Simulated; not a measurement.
SrMg under changes of volume

One of the cells (39.877 Å³/atom); the others are scaled copies at fixed shape and fractional positions:

```
CELL_PARAMETERS angstrom
2.04181 1.17884 5.52242
-2.04181 1.17884 5.52242
0.00000 -2.35768 5.52242
ATOMIC_POSITIONS crystal
Sr 0.50000 0.50000 0.50000
Mg 0.00000 0.00000 0.00000
```

The cell comes from a database or a generator and needn't be the stable form of this composition.

* Program: an electronic-structure code
* Functional: PBE
* Potentials or basis: built-in PAW
* Cutoff: 420 eV (not typed: the program's choice for these potentials)
* k mesh: 8 × 8 × 8
* Occupations: fermi-dirac, width 0.05 eV
* Spin: no spin polarisation

```tsv
volume (Å³/atom)	energy over the lowest point (meV/atom)	pressure (GPa)
37.484	9.73	1.2
38.282	4.57	0.8
39.079	1.39	0.4
39.877	0.00	0.1
40.674	0.26	-0.2
41.472	2.02	-0.5
42.269	?	?
```

Question: What does the run at 42.269 Å³/atom give?

Answer: Energy over the lowest point 5.16 meV/atom; pressure -0.8 GPa.

Worked out: A Birch-Murnaghan fit of order 3 (a polynomial in V^(-2/3)) to the other rows has its minimum at 40.14 Å³/atom with B0 = V·E''(V) = 16.1 GPa and B' = 3.5 at fixed shape and positions, which overstates the stiffness. It gives 5.15 meV/atom at 42.269 Å³/atom, against the run's 5.16, and -dE/dV = -0.8 GPa, against -0.8.

Energies are extrapolated to zero smearing.

Timing: 7 timed runs behind this (PBE single point; inputs of 2 atoms) needed 1.4 to 2.5 s of wall time each (median 1.5 s), on 2 threads of Arm Neoverse V2. Launch command: `dft run input.yaml --threads 2 --pin off --max-ram 5120MiB --backend cpu --events-out ev --progress --plain --runs-dir out`. The hosts were shared, so the times are rough. The program was a development build.
